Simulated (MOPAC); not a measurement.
# C5H12O2 (SMILES CCOCOCC) at PM6-ORG

We compute a geometry optimisation of C5H12O2. 

Program for the calculation: MOPAC 23.2.5.

**Measured values to compare with.**

From CRC Handbook of Chemistry and Physics, for the gas at 298.15 K: heat of formation -99.1 kcal/mol.

The session ends by setting its results against them.

## 1. The system as given

C5H12O2 has 19 atoms, charge 0, and is taken as a singlet. SMILES: `CCOCOCC`. The start is not the relaxed shape. The run starts from this shape.

Some bond lengths: C1–C2 1.519 Å, C2–O3 1.431 Å, O3–C4 1.363 Å, C4–O5 1.436 Å, O5–C6 1.445 Å, C6–C7 1.529 Å, C1–H8 1.095 Å, C1–H9 1.069 Å, C1–H10 1.090 Å, C2–H11 1.121 Å, C2–H12 1.071 Å, C4–H13 1.113 Å, C4–H14 1.108 Å, C6–H15 1.092 Å, C6–H16 1.083 Å, C7–H17 1.069 Å. Some angles: C1–C2–O3 108.5°, C2–O3–C4 114.3°, O3–C4–O5 108.9°, C4–O5–C6 114.2°, O5–C6–C7 112.2°, C1–C2–H11 109.6°, C1–C2–H12 111.9°, O3–C2–H11 107.0°, O3–C2–H12 109.7°, C2–C1–H8 109.4°.

## 2. A structure relaxation at PM6-ORG

The input, run.mop:

```
pm6-org gnorm=0.02 bonds disp mullik cycles=300 aux(precision=6) t=10m threads=1


C     -1.866125    -2.580864    -1.211591
C     -1.082411    -1.617104    -0.336560
O     -0.174307    -0.885644    -1.165855
C      0.655034    -0.046851    -0.483888
O     -0.127814     1.001880     0.106124
C      0.616493     2.207180     0.392205
C      1.539036     2.043284     1.600476
H     -1.174303    -3.283097    -1.689285
H     -2.570496    -3.116284    -0.612474
H     -2.391147    -2.047731    -2.003913
H     -1.783160    -0.870540     0.120547
H     -0.538653    -2.127175     0.432419
H      1.210767    -0.568255     0.327458
H      1.371412     0.390127    -1.207506
H     -0.169289     2.929934     0.621237
H      1.165294     2.512253    -0.490252
H      0.996904     1.662777     2.439206
H      2.360342     1.364026     1.356666
H      1.955621     3.001911     1.840296
```

Started as:

```bash
mopac run.mop
```

run.out:

```text
MOPAC v23.2.5
PM6-ORG CALCULATION RESULTS

 *  PM6-ORG    - The PM6-ORG Hamiltonian to be used
 *  THREADS=1  - MULTI-THREADING NOT USED
 *  CYCLES=    - DO A MAXIMUM OF 300 STEPS
 *  GNORM      - EXIT WHEN GRADIENT NORM DROPS BELOW 0.020
 *  AUX        - OUTPUT AUXILIARY INFORMATION
 *  DISP       - PRINT DISPERSION AND HYDROGEN BOND ENERGIES
 *  BONDS      - FINAL BOND-ORDER MATRIX TO BE PRINTED
 *  MULLIK     - THE MULLIKEN ANALYSIS TO BE PERFORMED
pm6-org gnorm=0.02 bonds disp mullik cycles=300 aux(precision=6) t=10m threads=1

   ATOM   CHEMICAL          X               Y               Z
  NUMBER   SYMBOL      (ANGSTROMS)     (ANGSTROMS)     (ANGSTROMS)

     1       C         -1.86612500  *  -2.58086400  *  -1.21159100  *
     2       C         -1.08241100  *  -1.61710400  *  -0.33656000  *
     3       O         -0.17430700  *  -0.88564400  *  -1.16585500  *
     4       C          0.65503400  *  -0.04685100  *  -0.48388800  *
     5       O         -0.12781400  *   1.00188000  *   0.10612400  *
     6       C          0.61649300  *   2.20718000  *   0.39220500  *
     7       C          1.53903600  *   2.04328400  *   1.60047600  *
     8       H         -1.17430300  *  -3.28309700  *  -1.68928500  *
     9       H         -2.57049600  *  -3.11628400  *  -0.61247400  *
    10       H         -2.39114700  *  -2.04773100  *  -2.00391300  *
    11       H         -1.78316000  *  -0.87054000  *   0.12054700  *
    12       H         -0.53865300  *  -2.12717500  *   0.43241900  *
    13       H          1.21076700  *  -0.56825500  *   0.32745800  *
    14       H          1.37141200  *   0.39012700  *  -1.20750600  *
    15       H         -0.16928900  *   2.92993400  *   0.62123700  *
    16       H          1.16529400  *   2.51225300  *  -0.49025200  *
    17       H          0.99690400  *   1.66277700  *   2.43920600  *
    18       H          2.36034200  *   1.36402600  *   1.35666600  *
    19       H          1.95562100  *   3.00191100  *   1.84029600  *

          CARTESIAN COORDINATES

    NO.       ATOM           X           Y           Z

     1         C         -1.8661     -2.5809     -1.2116
     2         C         -1.0824     -1.6171     -0.3366
     3         O         -0.1743     -0.8856     -1.1659
     4         C          0.6550     -0.0469     -0.4839
     5         O         -0.1278      1.0019      0.1061
     6         C          0.6165      2.2072      0.3922
     7         C          1.5390      2.0433      1.6005
     8         H         -1.1743     -3.2831     -1.6893
     9         H         -2.5705     -3.1163     -0.6125
    10         H         -2.3911     -2.0477     -2.0039
    11         H         -1.7832     -0.8705      0.1205
    12         H         -0.5387     -2.1272      0.4324
    13         H          1.2108     -0.5683      0.3275
    14         H          1.3714      0.3901     -1.2075
    15         H         -0.1693      2.9299      0.6212
    16         H          1.1653      2.5123     -0.4903
    17         H          0.9969      1.6628      2.4392
    18         H          2.3603      1.3640      1.3567
    19         H          1.9556      3.0019      1.8403

           Empirical Formula: C5 H12 O2  =    19 atoms

      MOLECULAR POINT GROUP   :   C1

      RHF CALCULATION, NO. OF DOUBLY OCCUPIED LEVELS = 22

          Geometry optimization using EF

          DIAGONAL MATRIX USED AS START HESSIAN

 CYCLE:     1 TIME:   0.008 TIME LEFT: 10.00M  GRAD.:    88.049 HEAT: -92.66737
 CYCLE:     2 TIME:   0.008 TIME LEFT: 10.00M  GRAD.:    67.988 HEAT: -94.23826
 CYCLE:     3 TIME:   0.008 TIME LEFT: 10.00M  GRAD.:    32.966 HEAT: -95.61486
 CYCLE:     4 TIME:   0.008 TIME LEFT: 10.00M  GRAD.:    24.431 HEAT: -95.96724
 CYCLE:     5 TIME:   0.000 TIME LEFT: 10.00M  GRAD.:    23.356 HEAT: -96.17157
 CYCLE:     6 TIME:   0.008 TIME LEFT: 10.00M  GRAD.:    17.563 HEAT: -96.35779
 CYCLE:     7 TIME:   0.000 TIME LEFT: 10.00M  GRAD.:    19.663 HEAT: -96.48063
 CYCLE:     8 TIME:   0.000 TIME LEFT: 10.00M  GRAD.:    26.139 HEAT: -96.53352
 CYCLE:     9 TIME:   0.008 TIME LEFT: 10.00M  GRAD.:    29.100 HEAT: -96.55185
 CYCLE:    10 TIME:   0.000 TIME LEFT: 10.00M  GRAD.:    19.317 HEAT: -96.74258
[... 151 lines of further cycles ...]
 CYCLE:   162 TIME:   0.008 TIME LEFT:  9.99M  GRAD.:     0.165 HEAT: -102.3726
 CYCLE:   163 TIME:   0.000 TIME LEFT:  9.99M  GRAD.:     0.177 HEAT: -102.3726
 CYCLE:   164 TIME:   0.000 TIME LEFT:  9.99M  GRAD.:     0.398 HEAT: -102.3718
 CYCLE:   165 TIME:   0.008 TIME LEFT:  9.99M  GRAD.:     0.163 HEAT: -102.3724
 CYCLE:   166 TIME:   0.000 TIME LEFT:  9.99M  GRAD.:     0.215 HEAT: -102.3727
 CYCLE:   167 TIME:   0.008 TIME LEFT:  9.99M  GRAD.:     0.040 HEAT: -102.3726
 CYCLE:   168 TIME:   0.000 TIME LEFT:  9.99M  GRAD.:     0.601 HEAT: -102.3699
 CYCLE:   169 TIME:   0.008 TIME LEFT:  9.99M  GRAD.:     0.075 HEAT: -102.3724
 CYCLE:   170 TIME:   0.000 TIME LEFT:  9.99M  GRAD.:     0.191 HEAT: -102.3727
 CYCLE:   171 TIME:   0.008 TIME LEFT:  9.99M  GRAD.:     0.058 HEAT: -102.3726

 HEAT OF FORMATION IS ESSENTIALLY STATIONARY

 -------------------------------------------------------------------------------
 pm6-org gnorm=0.02 bonds disp mullik cycles=300 aux(precision=6) t=10m threads=1

     GEOMETRY OPTIMISED USING EIGENVECTOR FOLLOWING (EF).
     SCF FIELD WAS ACHIEVED

                              PM6-ORG CALCULATION

          FINAL HEAT OF FORMATION =       -102.37261 KCAL/MOL =    -428.32702 KJ/MOL

          TOTAL ENERGY            =     -31592.11878 KCAL/MOL = ELECTRONIC ENERGY + CORE-CORE REPULSION
          ENERGY OF ATOMS         =      31502.88363 KCAL/MOL
                              SUM =        -89.23515 KCAL/MOL
          DISPERSION ENERGY       =        -29.99615 KCAL/MOL
          H - H CORRECTION ENERGY =         16.85868 KCAL/MOL
                              SUM =       -102.37261 KCAL/MOL = FINAL HEAT OF FORMATION

          TOTAL ENERGY            =      -1369.96393 EV
          ELECTRONIC ENERGY       =      -6109.19714 EV
          CORE-CORE REPULSION     =       4739.23321 EV
          COSMO AREA              =        155.51 SQUARE ANGSTROMS
          COSMO VOLUME            =        146.64 CUBIC ANGSTROMS

          GRADIENT NORM           =          0.05848          =       0.01342 PER ATOM
          IONIZATION POTENTIAL    =         10.863506 EV
          HOMO LUMO ENERGIES (EV) =        -10.864  2.160
          NO. OF FILLED LEVELS    =         22
          MOLECULAR WEIGHT        =        104.1486         POINT GROUP:  C1

          MOLECULAR DIMENSIONS (Angstroms)

            Atom       Atom       Distance
            H    17    H     9     7.29973
            H    13    H    19     4.20917
            H    15    H     8     3.33351

          SCF CALCULATIONS        =        185

          WALL-CLOCK TIME         =      0.633 SECONDS
          COMPUTATION TIME        =      0.630 SECONDS

   ATOM   CHEMICAL          X               Y               Z
  NUMBER   SYMBOL      (ANGSTROMS)     (ANGSTROMS)     (ANGSTROMS)

     1       C         -1.62150318  *  -1.90004916  *  -1.83790887  *
     2       C         -1.23851141  *  -1.29552264  *  -0.48457376  *
     3       O          0.13666859  *  -0.93177392  *  -0.61830319  *
     4       C          0.83348508  *  -0.60965948  *   0.56521183  *
     5       O          0.29085510  *   0.45842611  *   1.31340667  *
     6       C          0.11634192  *   1.71890238  *   0.67492866  *
     7       C          1.44260555  *   2.38196042  *   0.28072831  *
     8       H         -1.03095634  *  -2.79505799  *  -2.06600839  *
     9       H         -2.67947507  *  -2.18365712  *  -1.83605073  *
    10       H         -1.46450596  *  -1.19063548  *  -2.65902446  *
    11       H         -1.84292624  *  -0.39145369  *  -0.26826789  *
    12       H         -1.38294321  *  -2.02935840  *   0.33361605  *
    13       H          0.80995511  *  -1.44735476  *   1.30213903  *
    14       H          1.85868280  *  -0.38339104  *   0.18907234  *
    15       H         -0.40015031  *   2.31501347  *   1.45440509  *
    16       H         -0.54931582  *   1.62695248  *  -0.20716214  *
    17       H          2.13697582  *   2.43247688  *   1.12691783  *
    18       H          1.94475772  *   1.83824980  *  -0.52740989  *
    19       H          1.26396658  *   3.40413578  *  -0.06810334  *

                             CARTESIAN COORDINATES

   1    C       -1.621503177    -1.900049157    -1.837908874
   2    C       -1.238511411    -1.295522642    -0.484573760
   3    O        0.136668595    -0.931773916    -0.618303193
   4    C        0.833485077    -0.609659482     0.565211833
   5    O        0.290855097     0.458426108     1.313406670
   6    C        0.116341918     1.718902378     0.674928664
   7    C        1.442605551     2.381960416     0.280728312
   8    H       -1.030956342    -2.795057986    -2.066008385
   9    H       -2.679475070    -2.183657120    -1.836050728
  10    H       -1.464505962    -1.190635477    -2.659024458
  11    H       -1.842926237    -0.391453688    -0.268267890
  12    H       -1.382943212    -2.029358397     0.333616050
  13    H        0.809955107    -1.447354762     1.302139034
  14    H        1.858682805    -0.383391042     0.189072336
  15    H       -0.400150311     2.315013467     1.454405087
  16    H       -0.549315820     1.626952478    -0.207162140
  17    H        2.136975819     2.432476879     1.126917826
  18    H        1.944757717     1.838249801    -0.527409894
  19    H        1.263966576     3.404135778    -0.068103342

           Empirical Formula: C5 H12 O2  =    19 atoms

      MOLECULAR POINT GROUP   :   C1

                  EIGENVALUES
 -38.68733 -38.54810 -25.31998 -25.19172 -23.47369 -21.29295 -20.97795 -17.93006
 -17.78010 -17.02934 -16.35300 -15.34593 -15.21077 -14.44660 -13.93004 -13.56006
 -13.32166 -12.88654 -12.65826 -11.58011 -10.97447 -10.86351   2.16003   2.31445
   4.06921   4.14483   4.47792   4.88920   5.19766   5.70467   5.78850   5.92234
   5.98813   6.20547   6.25365   6.30175   6.42647   6.54857   6.68858   6.70431

              NET ATOMIC CHARGES AND DIPOLE CONTRIBUTIONS

  ATOM NO.   TYPE          CHARGE      No. of ELECS.   s-Pop       p-Pop
    1          C          -0.191474        4.1915     0.98611     3.20537
    2          C           0.265292        3.7347     1.00207     2.73264
    3          O          -0.613793        6.6138     1.91538     4.69841
    4          C           0.547859        3.4521     1.00934     2.44280
    5          O          -0.614232        6.6142     1.91441     4.69983
    6          C           0.268591        3.7314     1.00189     2.72952
    7          C          -0.223010        4.2230     0.99199     3.23102
    8          H           0.067048        0.9330     0.93295
    9          H           0.057468        0.9425     0.94253
   10          H           0.067804        0.9322     0.93220
   11          H           0.027439        0.9726     0.97256
   12          H           0.021542        0.9785     0.97846
   13          H           0.025232        0.9748     0.97477
   14          H           0.027363        0.9726     0.97264
   15          H           0.042010        0.9580     0.95799
   16          H           0.029173        0.9708     0.97083
   17          H           0.068365        0.9316     0.93163
   18          H           0.064652        0.9353     0.93535
   19          H           0.062673        0.9373     0.93733
 DIPOLE           X         Y         Z       TOTAL
 POINT-CHG.    -0.613     0.264    -0.328     0.744
 HYBRID         0.121     0.022    -0.097     0.157
 SUM           -0.492     0.287    -0.425     0.710

          ATOMIC ORBITAL ELECTRON POPULATIONS

     Atom    s        px        py        pz
    1  C   0.98611   1.07332   1.09089   1.04116
    2  C   1.00207   0.74102   1.00623   0.98539
    3  O   1.91538   1.36226   1.88783   1.44831
    4  C   1.00934   0.86256   0.80451   0.77573
    5  O   1.91441   1.86375   1.32749   1.50859
    6  C   1.00189   0.96760   0.76672   0.99519
    7  C   0.99199   1.05691   1.07746   1.09665
    8  H   0.93295
    9  H   0.94253
   10  H   0.93220
   11  H   0.97256
   12  H   0.97846
   13  H   0.97477
   14  H   0.97264
   15  H   0.95799
   16  H   0.97083
   17  H   0.93163
   18  H   0.93535
   19  H   0.93733

          BONDING CONTRIBUTION OF EACH M.O.

  0.6083  0.5556  1.9735  1.9757  1.8240  1.9411  1.8947  1.9425  1.6391  1.6994
  1.8362  1.7405  1.7439  1.8479  1.8280  1.8116  1.7517  1.8813  1.8433  1.4749
  0.7225  0.7543 -1.7556 -1.9386 -1.9966 -1.9558 -1.9547 -1.8322 -1.9757 -1.9879
 -1.9933 -2.0071 -2.0058 -1.9518 -1.9340 -1.9748 -1.9921 -1.9844 -2.0210 -2.0285

            (VALENCIES)   BOND ORDERS

     1  C     (3.981)     2  C 1.011     8  H 0.985    10  H 0.985     9  H 0.981     4  C 0.013

     2  C     (3.893)     1  C 1.011    11  H 0.984    12  H 0.983     3  O 0.884    14  H 0.013

     3  O     (1.889)     4  C 0.905     2  C 0.884     5  O 0.053    13  H 0.011

     4  C     (3.794)    13  H 0.970    14  H 0.970     3  O 0.905     5  O 0.900     1  C 0.013    15  H 0.012

     5  O     (1.894)     4  C 0.900     6  C 0.889     3  O 0.053     7  C 0.018    14  H 0.010

     6  C     (3.890)     7  C 1.006    16  H 0.983    15  H 0.979     5  O 0.889    13  H 0.014

     7  C     (3.979)     6  C 1.006    17  H 0.985    18  H 0.985    19  H 0.981     5  O 0.018

     8  H     (0.996)     1  C 0.985

     9  H     (0.997)     1  C 0.981

    10  H     (0.995)     1  C 0.985

    11  H     (0.999)     2  C 0.984

    12  H     (1.000)     2  C 0.983

    13  H     (0.999)     4  C 0.970     6  C 0.014     3  O 0.011

    14  H     (0.999)     4  C 0.970     2  C 0.013     5  O 0.010

    15  H     (0.998)     6  C 0.979     4  C 0.012

    16  H     (0.999)     6  C 0.983

    17  H     (0.995)     7  C 0.985

    18  H     (0.996)     7  C 0.985

    19  H     (0.996)     7  C 0.981

           MULLIKEN POPULATION ANALYSIS

        MULLIKEN POPULATIONS AND CHARGES

      NO.  ATOM   POPULATION      CHARGE
        1    C     4.241526     -0.241526
        2    C     3.737207      0.262793
        3    O     6.666140     -0.666140
        4    C     3.430513      0.569487
        5    O     6.666962     -0.666962
        6    C     3.734367      0.265633
        7    C     4.275862     -0.275862
        8    H     0.914801      0.085199
        9    H     0.929241      0.070759
       10    H     0.913972      0.086028
       11    H     0.957409      0.042591
       12    H     0.964848      0.035152
       13    H     0.959254      0.040746
       14    H     0.956859      0.043141
       15    H     0.941727      0.058273
       16    H     0.955380      0.044620
       17    H     0.913146      0.086854
       18    H     0.918221      0.081779
       19    H     0.922564      0.077436

 *                    *
 * JOB ENDED NORMALLY *
 *                    *

 TOTAL JOB TIME:             0.64 SECONDS

 == MOPAC DONE ==
```

Run time: 0.66 s. Hardware: 1 thread of Arm Neoverse V1, shared host.

Steps, from the record of the run:

```csv
step,energy from the first frame kept (eV),largest force (eV/Å)
0,0.0000,1.6222
7,-0.1677,0.6287
14,-0.1881,0.0805
21,-0.1905,0.0582
28,-0.1915,0.0216
35,-0.1936,0.0344
42,-0.1955,0.0827
49,-0.2079,0.1456
56,-0.2284,0.0837
63,-0.3102,0.1160
70,-0.3460,0.2093
77,-0.3714,0.1765
84,-0.3799,0.0428
91,-0.3874,0.1118
98,-0.3990,0.0761
105,-0.4063,0.0701
112,-0.4133,0.0311
119,-0.4147,0.0384
126,-0.4166,0.0203
133,-0.4178,0.0153
140,-0.4186,0.0272
147,-0.4203,0.0179
154,-0.4208,0.0091
161,-0.4209,0.0034
168,-0.4209,0.0015
170,-0.4209,0.0012
```

After the run. Some bond lengths: C1–C2 1.531 Å, C2–O3 1.429 Å, O3–C4 1.411 Å, C4–O5 1.412 Å, O5–C6 1.424 Å, C6–C7 1.534 Å, C1–H8 1.096 Å, C1–H9 1.095 Å, C1–H10 1.096 Å, C2–H11 1.109 Å, C2–H12 1.109 Å, C4–H13 1.116 Å, C4–H14 1.115 Å, C6–H15 1.109 Å, C6–H16 1.109 Å, C7–H17 1.096 Å. Some angles: C1–C2–O3 105.0°, C2–O3–C4 117.1°, O3–C4–O5 115.3°, C4–O5–C6 118.6°, O5–C6–C7 113.1°, C1–C2–H11 111.0°, C1–C2–H12 111.0°, O3–C2–H11 109.6°, O3–C2–H12 111.3°, C2–C1–H8 111.8°.

## 3. Outcome

At PM6-ORG:

| quantity | value |
| --- | --- |
| total energy at the end | -50.34525 Eh |
| dipole moment | 0.71 D |
| HOMO energy | -10.86 eV |
| LUMO energy | 2.16 eV |
| HOMO–LUMO gap | 13.02 eV |
| dispersion energy | -125.50 kJ/mol |
| heat of formation | -102.4 kcal/mol |

In words: At the final geometry: Some bond lengths: C1–C2 1.531 Å, C2–O3 1.429 Å, O3–C4 1.411 Å, C4–O5 1.412 Å, O5–C6 1.424 Å, C6–C7 1.534 Å, C1–H8 1.096 Å, C1–H9 1.095 Å, C1–H10 1.096 Å, C2–H11 1.109 Å, C2–H12 1.109 Å, C4–H13 1.116 Å, C4–H14 1.115 Å, C6–H15 1.109 Å, C6–H16 1.109 Å, C7–H17 1.096 Å. Some angles: C1–C2–O3 105.0°, C2–O3–C4 117.1°, O3–C4–O5 115.3°, C4–O5–C6 118.6°, O5–C6–C7 113.1°, C1–C2–H11 111.0°, C1–C2–H12 111.0°, O3–C2–H11 109.6°, O3–C2–H12 111.3°, C2–C1–H8 111.8°. The optimisation took 170 steps and changed the energy by -0.421 eV. Mulliken charges run from -0.67 on O5 to +0.57 on C4. The measured heat of formation at 298 K is -99.1 kcal/mol (CRC Handbook of Chemistry and Physics); the method is off by -3.3 kcal/mol.
